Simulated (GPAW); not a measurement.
Runs of GPAW 26.7.0 on InAg. Symmetry: Pm-3m, No. 221, cubic system. The conventional cell has a = 3.465 Å, b = 3.465 Å, c = 3.465 Å, α = 90.00°, β = 90.00°, γ = 90.00°. In (site symmetry m-3m) is surrounded by 8 Ag at 3.00 Å. Around Ag (site symmetry m-3m) lie 8 In at 3.00 Å. The cell comes from a database or a generator and needn't be the stable form of this composition.

```csv
task,level,potentials or basis,cell,k mesh,cutoff (eV),smearing,convergence,supercell,supercell k mesh,displacement,relaxed first,gap on the mesh (eV),pressure (GPa)
phonons,PBEsol+D3(BJ),"PAW data sets generated in the run's folder for this functional, pw",relaxed,8 × 8 × 8,510,fermi-dirac 0.05 eV,density=1e-06 eigenstates=1e-09,1 × 1 × 1,8 × 8 × 8,0.02,cell,none,0.0
optical spectrum,LDA,"the program's PAW data sets (release 1.2.1) made for this functional, pw",as given,6 × 6 × 6,400,fermi-dirac 0.05 eV,-,-,-,-,-,none,-
band structure,LDA,"the program's PAW data sets (release 1.2.1) made for this functional, pw",as given,8 × 8 × 8,600,fermi-dirac 0.05 eV,-,-,-,-,-,-,-5.6
single point,PBEsol,"PAW data sets generated in the run's folder for this functional, pw",as given,8 × 8 × 8,600,gaussian 0.1 eV,-,-,-,-,-,none,(a)
```

Alike in all rows: no spin polarisation.

Task: Fill in the values left out.

Result: (a) -2.9.

Caveats: the cutoff is short for stress and forces, so pressures can be off by a GPa or more (some runs); pairwise dispersion overbinds metals, which lowers pressure and volume (some runs); the intraband term hangs on this k mesh (some runs); the long-wavelength limit can be off by several per cent where d states take part (some runs).

A k mesh can miss the band edges, and the runs leave out spin-orbit coupling on Ag, In.

A gap of «none» marks a metal or a gap under the smearing width.

Not every run made on this cell is shown here.

Timing: 4 timed runs behind this took 24 s to 6 min of wall time each, on one thread of various AMD EPYC and Arm Neoverse processors. Among them: PBEsol single point (2 atoms), 24 s; LDA band structure (2 atoms), 41 s; PBEsol+D3(BJ) phonon run, 6 min. Each time covers all that its run computed. The hosts were shared with other jobs, which can slow a run.
